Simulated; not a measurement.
## MoPd: the effect of functional

The system is MoPd.

```
Pd Mo
1.0
     1.39686    0.80648    4.67553
    -1.39686    0.80648    4.67553
     0.00000   -1.61295    4.67553
Pd Mo
1 1
Cartesian
  0.0000 0.0000 7.0133
  0.0000 0.0000 0.0000
```

The cell comes from a database or a generator and needn't be the stable form of this composition.

The cell isn't the ideal one: volume scaled by 1.02.

Alike in all runs:

- Program: an electronic-structure code
- Task: single point
- Potentials or basis: built-in PAW
- k mesh: 11 × 11 × 11
- Occupations: fermi-dirac, width 0.05 eV
- Spin: no spin polarisation

| functional | cutoff | pressure (GPa) |
| --- | --- | --- |
| LDA | 420 eV (not typed: the program's choice for these potentials) | -18.5 |
| PBEsol | 420 eV (not typed: the program's choice for these potentials) | ? |
| r2SCAN | 500 eV (not typed: the program's choice for these potentials) | -9.5 |

What does the run with functional PBEsol give?

Pressure -13.7 GPa.

Caveats: the PAW data sets come from PBE, with cores solved anew for the run's functional, which leaves a small shift of forces and pressure.

Runs at the PBE level aren't shown here.

Wall time of the runs with 2 atoms in the input: LDA single point, 7.5 s; PBEsol single point, 8.2 s; r2SCAN single point, 15 s. They ran on 2 threads of Intel Xeon at 2.5 GHz (Skylake/Cascade Lake). Each time covers all that its run computed. The hosts were shared, so the times are rough. The program was a development build.
